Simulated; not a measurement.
# Y2BiO2: guest atoms put in

The task, for Y2BiO2: put Mg on empty sites and find the uptake energy and the swelling.

Program: an electronic-structure code. Level of theory: DFT PBE+D3(BJ), scalar-relativistic, plane waves, PAW. These are calculated values, not measurements.

1 further run of the same task is left out (set aside as unsound or not needed).

## 1. The structure to begin with

Symmetry: I4/mmm, No. 139, tetragonal system. Conventional cell: a = 3.852 Å, b = 3.852 Å, c = 13.361 Å, α = 90.00°, β = 90.00°, γ = 90.00°. Around Y (site symmetry 4mm) lie 4 O at 2.22 Å. Around Bi (site symmetry 4/mmm) lie 8 Y at 3.52 Å and 4 Bi at 3.85 Å and 8 O at 3.86 Å. Around O (site symmetry -4m2) lie 4 Y at 2.22 Å.

Coordinates:

```
CELL_PARAMETERS angstrom
-1.92616 1.92616 6.68068
1.92616 -1.92616 6.68068
1.92616 1.92616 -6.68068
ATOMIC_POSITIONS crystal
Y 0.66739 0.66739 0.00000
Y 0.33261 0.33261 0.00000
Bi 0.00000 0.00000 0.00000
O 0.75000 0.25000 0.50000
O 0.25000 0.75000 0.50000
```

It goes back to an entry of the Materials Project, which need not be the stable form.

It is the result of an earlier relaxation at this level (volume 19.83 Å³/atom; gap on the mesh: none (metal)).

Its energy, with the smearing taken to zero, is -21238.7774 eV for the 5-atom cell on a 12×12×12 mesh; differences below count from it.

## 2. Case: 1 Mg put on empty site 1 in one host cell

The empty site lies 2.07 Å from the nearest host atom; the cell of 1 host cell is widened for the start only if the site is tight.

The cell holds 2 Y, 1 Bi, 2 O, 1 Mg: a = 7.936 Å, b = 7.936 Å, c = 7.936 Å, α = 149.03°, β = 149.03°, γ = 44.37°.

## 3. Probe: one point at the start

Contents of input.yaml:

```yaml
crystal:
  lattice:
    - [-2.1187726865, 2.1187726865, 7.3487503628]
    - [2.1187726865, -2.1187726865, 7.3487503628]
    - [2.1187726865, 2.1187726865, -7.3487503628]
  atoms:
    - { symbol: "Y", position: [0.6673938697, 0.6673938697, 0.0] }
    - { symbol: "Y", position: [0.3326061303, 0.3326061303, 0.0] }
    - { symbol: Bi, position: [0.0, 0.0, 0.0] }
    - { symbol: O, position: [0.75, 0.25, 0.5] }
    - { symbol: O, position: [0.25, 0.75, 0.5] }
    - { symbol: Mg, position: [0.2, 0.5, 0.7] }
basis:
  ecutwfc: 420
kpoints:
  mp_grid: { grid: [6, 6, 6] }
hamiltonian:
  xc: pbe
  dispersion: d3bj
scf:
  occupations: { method: gaussian, width: 0.1 }
output:
  forces: true
  stress: true
  eigenvalues: true
```

On the command line:

```
dft run input.yaml --threads 2 --pin off --max-ram 5120MiB --backend cpu --events-out ev --progress --plain --runs-dir out
```

Log, cut to the lines that bear on the results:

```text
Warning: RAYON_NUM_THREADS=2 ignored (pool sized by the plan → 2); use --threads N
[...]
Pseudopotentials: kind: paw
Pseudopotential: Y, paw, valence charge 11, recommended cutoff 420 eV (normal), Y.paw
Pseudopotential: Bi, paw, valence charge 15, recommended cutoff 420 eV (normal), Bi.paw
Pseudopotential: O, paw, valence charge 6, recommended cutoff 420 eV (normal), O.paw
Pseudopotential: Mg, paw, valence charge 10, recommended cutoff 420 eV (normal), Mg.paw
Functional definition: PBE
[...]
Crystal: 6 atoms, lattice volume = 131.960 Å³
Basis set: ecut = 420 eV, 2553 PW (Γ), FFT grids on a1+a3, a2+a3, a3, exchange–correlation on 60×60×108 points (8 copies of the dense FFT grid, shifted against one another)
[...]
SCF converged after 9 iterations
Free energy (F): -23157.036444 eV
[...]
E sigma→0 (E₀):  -23157.028992 eV
Entropy (-TS):   -0.014904 eV (-2.484 meV/atom)
Fermi energy:    9.622584 eV
[...]
--- Forces (eV/Å), atoms counted from 1 ---
  atom   1  Y      0.00000000     0.87048972     4.26457088
  atom   2  Y      0.00000000     0.87048972    -4.26457088
  atom   3  Bi     0.00000000    -3.89706212     0.00000000
  atom   4  O      0.00000000     0.06953059    -0.09693159
  atom   5  O      0.00000000     0.06953059     0.09693159
  atom   6  Mg     0.00000000     2.01707540     0.00000000
[...]
--- Stress (GPa, compression-positive) ---
       11.479115       0.000000       0.000000
        0.000000      -6.650691       0.000000
        0.000000       0.000000      -4.201543
  P = ⅓ Tr σ = 0.2090 GPa (2.090 kbar)
--- Band table (eV; the first three rows and the last of 46) ---
[...]
```

Run time: 11 s. Hardware: 2 threads of Arm Neoverse V1, shared host; peak memory 0.47 GiB.

Read-out: pressure 0.2 GPa, largest force 4.35 eV/Å, gap on this mesh none (metal). Stress or forces are large, so a loose relaxation on a coarse mesh comes first.

## 4. Rough relaxation on the coarse mesh

input.yaml, as its differences from that of step 3:

```diff
@@ -25 +25,6 @@
   eigenvalues: true
+relax:
+  adjacent_minimum: "off"
+  f_tol: 0.0325
+  max_steps: 70
+  cell: { stress_tol: 0.24 }
```

On the command line:

```
dft run input.yaml --threads 2 --pin off --max-ram 5120MiB --backend cpu --events-out ev --progress --plain --runs-dir out
```

Log, cut to the lines that bear on the results:

```text
Warning: RAYON_NUM_THREADS=2 ignored (pool sized by the plan → 2); use --threads N
[...]
[... 5 set-up lines as earlier in the session ...]
[...]
relax step   6: F+E_penalty+E_count = -23161.35680796 eV  Δ(F+E_penalty+E_count) = -2.485e-1 eV  max|allowed force component| = 8.183e-1 eV/Å  Δτ_max = 0.2000 Å  P = +0.305 GPa  Ω = 126.738 Å³  energy of the carried Pulay correction = +6.232e-3 eV  (8 SCF iters, dr2 threshold 6.00e-7 eV, accepted)
```

## 5. The output, continued: 1 Mg put on empty site 1 of 1 host cells, relaxed

The log, continued:

```text
relax step   7: F+E_penalty+E_count = -23161.58871299 eV  Δ(F+E_penalty+E_count) = -2.319e-1 eV  max|allowed force component| = 4.534e-1 eV/Å  Δτ_max = 0.1912 Å  P = +0.237 GPa  Ω = 126.198 Å³  energy of the carried Pulay correction = +6.890e-3 eV  (8 SCF iters, dr2 threshold 6.00e-7 eV, accepted)
relax step   8: F+E_penalty+E_count = -23161.80254064 eV  Δ(F+E_penalty+E_count) = -2.138e-1 eV  max|allowed force component| = 3.354e-1 eV/Å  Δτ_max = 0.1948 Å  P = -0.279 GPa  Ω = 125.470 Å³  energy of the carried Pulay correction = +7.783e-3 eV  (8 SCF iters, dr2 threshold 6.00e-7 eV, accepted)
relax step   9: F+E_penalty+E_count = -23161.93821791 eV  Δ(F+E_penalty+E_count) = -1.357e-1 eV  max|allowed force component| = 1.178e-1 eV/Å  Δτ_max = 0.2000 Å  P = +0.294 GPa  Ω = 123.739 Å³  energy of the carried Pulay correction = +9.926e-3 eV  (8 SCF iters, dr2 threshold 6.00e-7 eV, accepted)
relax step  10: F+E_penalty+E_count = -23161.95761434 eV  Δ(F+E_penalty+E_count) = -1.940e-2 eV  max|allowed force component| = 2.891e-2 eV/Å  Δτ_max = 0.0978 Å  P = +0.050 GPa  Ω = 123.530 Å³  energy of the carried Pulay correction = +1.019e-2 eV  (7 SCF iters, dr2 threshold 6.00e-7 eV, accepted)
relax step  11: F+E_penalty+E_count = -23161.91541799 eV  Δ(F+E_penalty+E_count) = +4.220e-2 eV  max|allowed force component| = 1.942e-1 eV/Å  Δτ_max = 0.0224 Å  P = -1.118 GPa  Ω = 126.711 Å³  energy of the carried Pulay correction = +6.264e-3 eV  (10 SCF iters, rejected (line search))
relax step  12: F+E_penalty+E_count = -23161.95771935 eV  Δ(F+E_penalty+E_count) = -1.050e-4 eV  max|allowed force component| = 2.072e-2 eV/Å  Δτ_max = 0.0070 Å  P = -0.018 GPa  Ω = 123.803 Å³  energy of the carried Pulay correction = +9.846e-3 eV  (10 SCF iters, accepted)
Basis set: ecut = 420 eV, 2401 PW (Γ), FFT grids on a1+a3, a2+a3, a3, exchange–correlation on 60×54×108 points (8 copies of the dense FFT grid, shifted against one another)
Initial wavefunctions: pseudopotential atomic-orbital guess (no wavefunctions were taken with the density)
iter 1 solved again at ethr=2.93e-8 eV; its pass at ethr=3.10e-3 eV (dr2=1.73e-5 eV) is discarded
SCF iter   1: F=—  HF=-23161.951476 eV  |F-HF|=—  |Δ(HF+E_count)|=         —  Δρ=2.44e-4  dr2=1.05e-5  ethr=2.93e-8  ⟨swp⟩=3.9  Hψ=12362  notcnv=0
preconditioner: auto → Kerker (q_TF=auto, 2.411 Å⁻¹)  [metal: Δε(μ)=0.053 eV  Ē_g=7.030 eV  σ=0.100 eV  W_gap=0.29  n_scr=32 (ndim 8)  ℏωp=15.3 eV  f_vac=0.008  D(μ)=2.04/eV (n_scr^D=10)]
SCF iter   2: F=—  HF=-23161.951507 eV  |F-HF|=—  |Δ(HF+E_count)|=   3.13e-5  Δρ=1.20e-4  dr2=3.33e-6  ethr=1.79e-8  ⟨swp⟩=2.0  Hψ=2136  notcnv=0
SCF iter   3: F=—  HF=-23161.951513 eV  |F-HF|=—  |Δ(HF+E_count)|=   5.67e-6  Δρ=4.98e-5  dr2=3.87e-7  ethr=5.65e-9  ⟨swp⟩=2.0  Hψ=1941  notcnv=0
SCF iter   4: F=—  HF=-23161.951514 eV  |F-HF|=—  |Δ(HF+E_count)|=   1.15e-6  Δρ=1.45e-6  dr2=5.36e-9  ethr=6.57e-10  ⟨swp⟩=2.0  Hψ=2664  notcnv=0
SCF iter   5: F=—  HF=-23161.951514 eV  |F-HF|=—  |Δ(HF+E_count)|=  6.51e-10  Δρ=4.89e-7  dr2=1.96e-9  ethr=2.34e-12  ⟨swp⟩=6.2  Hψ=6697  notcnv=0
SCF iter   6: F=-23161.951514 eV  HF=-23161.951514 eV  |F-HF|=3.93e-10  |Δ(HF+E_count)|=  4.26e-10  Δρ=2.99e-7  dr2=4.43e-10  ethr=2.34e-12  ⟨swp⟩=4.1  Hψ=5637  notcnv=0
SCF 13 converged in 6 iterations: F = -23161.951514 eV  dr2 = 4.43e-10
relax step  13: F+E_penalty+E_count = -23161.95151422 eV  Δ(F+E_penalty+E_count) = +6.205e-3 eV  max|allowed force component| = 2.057e-2 eV/Å  Δτ_max = 0.0000 Å  P = -0.116 GPa  Ω = 123.803 Å³  stress off target by 1.71e-1 GPa  SCF on the basis re-selected at this cell (its energy is not comparable with the rows above)  (6 SCF iters)
basis re-selected at this cell: Δ(F+E_penalty+E_count) = +6.205e-3 eV, ΔP = -0.098 GPa vs the last step (what re-selecting the basis moved, of the pressure what is left beyond the Pulay correction that the steps carried, after the strain that the cell walked since its last selection, with what the two solves' SCF thresholds leave and, on support functions, any second-order correction that the steps lacked; it is no measure of the basis error at this ecutwfc). The dense FFT grid was sized anew with the basis: this SCF ran on 30×27×54 points, the steps before it on 30×30×54, so part of this shift can come from that change (see relax.cell in the input reference). This SCF's stress stands 1.71e-1 GPa from its target on what of the cell is left free (relax.cell.stress_tol is 2.40e-1 GPa) and its largest allowed force component is 2.06e-2 eV/Å (relax.f_tol is 3.25e-2 eV/Å): within both
SCF converged after 6 iterations
Free energy (F): -23161.951514 eV
Harris-Foulkes:  -23161.951514 eV  (|F-HF|=3.93e-10)
Internal energy: -23161.941330 eV  (E = F + TS)
E sigma→0 (E₀):  -23161.946422 eV
Entropy (-TS):   -0.010184 eV (-1.697 meV/atom)
Fermi energy:    10.589963 eV
--- Per-component energies (eV) ---
  E_band       = -648.378163
  E_kinetic    = 1344.376293
  E_local      = -5084.226576  (includes V_loc(G=0)·N_el)
  E_nonlocal   = 848.451803
  E_hartree    = 1753.829882
  E_xc         = -677.742291
  E_vxc        = -772.724815  (∫ρ·V_xc dr)
  E_paw        = -16922.823356  (= ΣΔE_a)
  E_vpaw       = -491.918933  (= ΣTr[D̂ρ^β])
  E_aug_tail   = 0.004459  (compensation charges beyond the density's cutoff)
  E_ewald      = -4422.052530
  E_disp       = -1.759015  (pairwise vdW)
  E_smearing   = -0.010184  (= −TS)
  E_closure    = 0.000000  (closes the sum)
  Σ components = -23161.951514   (vs F -23161.951514, Δ=0.00e0)
--- Forces (eV/Å), atoms counted from 1 ---
  atom   1  Y     -0.00000000    -0.00166195    -0.02057344
  atom   2  Y      0.00000000    -0.00166195     0.02057344
  atom   3  Bi    -0.00000000    -0.01547366     0.00000000
  atom   4  O     -0.00000000     0.00239901    -0.00449527
  atom   5  O      0.00000000     0.00239901     0.00449527
  atom   6  Mg     0.00000000     0.01399953     0.00000000
  max |Σ_I F_I| component: 1.26e-8 eV/Å
--- Stress (GPa, compression-positive) ---
       -0.171272       0.000000       0.000000
        0.000000      -0.115277      -0.000000
        0.000000      -0.000000      -0.061600
  P = ⅓ Tr σ = -0.1160 GPa (-1.160 kbar)
--- Band table (eV; the first three rows and the last of 46) ---
  k-point 0: bands = ["-65.7050", "-32.8850", "-32.8056", "-32.4886", "-32.4474", "-32.4472", "-13.3895", "-13.0367", "-13.0134", "-12.8314", "-12.7472", "-12.7453", "-11.9317", "-11.9310", "-11.9231", "-11.9089", "-11.8813", "-8.8061", "-8.5836", "-1.0441", "4.2198", "4.6471", "4.6896", "5.0672", "6.0467", "6.3113", "7.6346", "9.2377", "9.6902", "10.0288", "11.9509", "12.2471", "12.6040", "12.9531", "13.0363", "13.4340"]
  k-point 1: bands = ["-65.7050", "-32.8718", "-32.8121", "-32.4887", "-32.4477", "-32.4473", "-13.4694", "-13.2397", "-13.0302", "-12.8287", "-12.7974", "-12.7543", "-11.9349", "-11.9219", "-11.9108", "-11.9059", "-11.8829", "-8.5092", "-8.3604", "-0.7855", "4.2854", "4.8420", "4.8791", "5.0113", "5.5322", "6.3938", "7.6366", "7.9476", "8.3508", "11.7415", "11.9177", "12.0333", "12.3394", "13.3224", "13.4883", "13.9049"]
  k-point 2: bands = ["-65.7050", "-32.8451", "-32.8251", "-32.4888", "-32.4481", "-32.4475", "-13.6586", "-13.5986", "-13.0035", "-12.9222", "-12.7726", "-12.7715", "-11.9450", "-11.9095", "-11.9014", "-11.8882", "-11.8860", "-7.9823", "-7.9422", "-0.2083", "4.2269", "4.5190", "5.2481", "5.3486", "5.5273", "6.3280", "6.6294", "7.2040", "8.4623", "10.4211", "10.8597", "11.4000", "12.3362", "13.0415", "13.2121", "14.0494"]
  k-point 45: bands = ["-65.7050", "-32.8852", "-32.8053", "-32.4887", "-32.4474", "-32.4472", "-13.3799", "-13.0358", "-13.0036", "-12.8480", "-12.7609", "-12.7466", "-11.9312", "-11.9310", "-11.9177", "-11.9047", "-11.8809", "-8.8058", "-8.5805", "-1.0548", "4.4379", "4.6435", "4.6773", "5.0539", "6.0728", "6.3299", "6.9022", "9.2206", "9.6435", "10.2168", "11.9561", "12.2941", "13.1465", "13.3406", "13.7005", "13.9379"]
--- Relaxed structure (12 steps of the walk, 11 accepted, 1 SCFs on fresh bases) ---
  F+E_penalty+E_count = -23161.95151422 eV   max|allowed force component| = 2.057e-2 eV/Å   (the final SCF, on the basis selected at the relaxed cell)
  cell:  # Å, volume = 123.8032 Å³
    - [-2.0152083599462154, 2.1135912442910127, 7.266596723613363]
    - [2.0152083599462154, -2.1135912442910127, 7.266596723613363]
    - [2.0152083599462154, 2.1135912442910127, -7.266596723613363]
  atoms:
    - { symbol: Y, position: [0.8004026554199606, 0.6838482014143709, 0.11655445400558974] }
    - { symbol: Y, position: [0.43270625259121914, 0.3161517985856294, 0.11655445400558974] }
    - { symbol: Bi, position: [-0.3826384793774879, -1.5245343624311365e-19, -0.3826384793774879] }
    - { symbol: O, position: [0.8714708971152916, 0.25501867621435254, 0.616452220900939] }
    - { symbol: O, position: [0.36143354468658645, 0.7449813237856474, 0.6164522209009389] }
    - { symbol: Mg, position: [0.11662512956443051, 0.5, 0.6166251295644304] }
```

Run time: 3 min. Hardware: 2 threads of Arm Neoverse V1, shared host; peak memory 0.51 GiB.

The steps of the relaxation:

| step | energy from step 1 (eV/cell) | largest force component (eV/Å) | pressure (GPa) | volume (Å³) |
| --- | --- | --- | --- | --- |
| 1 | 0.0000 | 4.2646 | 0.21 | 131.96 |
| 2 | -2.0111 | 3.2779 | 0.18 | 131.55 |
| 3 | -3.0749 | 2.5967 | 0.40 | 130.08 |
| 4 | -3.7040 | 1.8080 | 0.25 | 129.39 |
| 5 | -4.0718 | 1.0308 | 0.23 | 128.88 |
| 6 | -4.3204 | 0.8183 | 0.31 | 126.74 |
| 7 | -4.5523 | 0.4534 | 0.24 | 126.20 |
| 8 | -4.7661 | 0.3354 | -0.28 | 125.47 |
| 9 | -4.9018 | 0.1178 | 0.29 | 123.74 |
| 10 | -4.9212 | 0.0289 | 0.05 | 123.53 |
| 11x | -4.8790 | 0.1942 | -1.12 | 126.71 |
| 12 | -4.9213 | 0.0207 | -0.02 | 123.80 |
| 13 | -4.9151 | 0.0206 | -0.12 | 123.80 |

Step 1 is the start. Step 13 repeats the geometry before on a plane-wave basis chosen anew for that cell, so the energy can jump there without any move; the table keeps such jumps. 1 step was tried and not accepted (marked x).

| input's cell | before | after | change |
| --- | --- | --- | --- |
| a (Å) | 7.936 | 7.831 | -1.3 % |
| b (Å) | 7.936 | 7.831 | -1.3 % |
| c (Å) | 7.936 | 7.831 | -1.3 % |
| α (°) | 149.03 | 150.18 | +1.15° |
| β (°) | 149.03 | 148.69 | -0.35° |
| γ (°) | 44.37 | 43.79 | -0.58° |
| volume (Å³/atom) | 21.99 | 20.63 | -6.2 % |

The atom that moved most is Bi3, by 1.62 Å, apart from the change of the cell.

## 6. The relaxation

Contents of input.yaml:

```yaml
crystal:
  lattice:
    - [-2.0152083599, 2.1135912443, 7.2665967236]
    - [2.0152083599, -2.1135912443, 7.2665967236]
    - [2.0152083599, 2.1135912443, -7.2665967236]
  atoms:
    - { symbol: "Y", position: [0.8004026554, 0.6838482014, 0.116554454] }
    - { symbol: "Y", position: [0.4327062526, 0.3161517986, 0.116554454] }
    - { symbol: Bi, position: [-0.3826384794, 0.0, -0.3826384794] }
    - { symbol: O, position: [0.8714708971, 0.2550186762, 0.6164522209] }
    - { symbol: O, position: [0.3614335447, 0.7449813238, 0.6164522209] }
    - { symbol: Mg, position: [0.1166251296, 0.5, 0.6166251296] }
basis:
  ecutwfc: 420
kpoints:
  mp_grid: { grid: [10, 10, 10] }
hamiltonian:
  xc: pbe
  dispersion: d3bj
scf:
  occupations: { method: gaussian, width: 0.1 }
output:
  forces: true
  stress: true
  eigenvalues: true
relax:
  adjacent_minimum: "off"
  f_tol: 0.025
  max_steps: 70
  cell: { stress_tol: 0.12 }
```

On the command line:

```
dft run input.yaml --threads 2 --pin off --max-ram 5120MiB --backend cpu --events-out ev --progress --plain --runs-dir out
```

Log, cut to the lines that bear on the results:

```text
Warning: RAYON_NUM_THREADS=2 ignored (pool sized by the plan → 2); use --threads N
[...]
[... 5 set-up lines as earlier in the session ...]
[...]
relax step   2: F+E_penalty+E_count = -23161.98975087 eV  Δ(F+E_penalty+E_count) = -1.572e-3 eV  max|allowed force component| = 9.151e-2 eV/Å  Δτ_max = 0.0056 Å  P = +0.021 GPa  Ω = 124.104 Å³  energy of the carried Pulay correction = -3.644e-4 eV  (7 SCF iters, dr2 threshold 6.00e-7 eV, accepted)
[...]
SCF iter   6: F=-23161.991469 eV  HF=-23161.991469 eV  |F-HF|=7.52e-8  |Δ(HF+E_count)|=   1.35e-7  Δρ=4.27e-6  dr2=9.43e-8  ethr=8.87e-10  ⟨swp⟩=5.8  Hψ=24993  notcnv=0
[...]
```

(Part 1 of 3 ends here.)
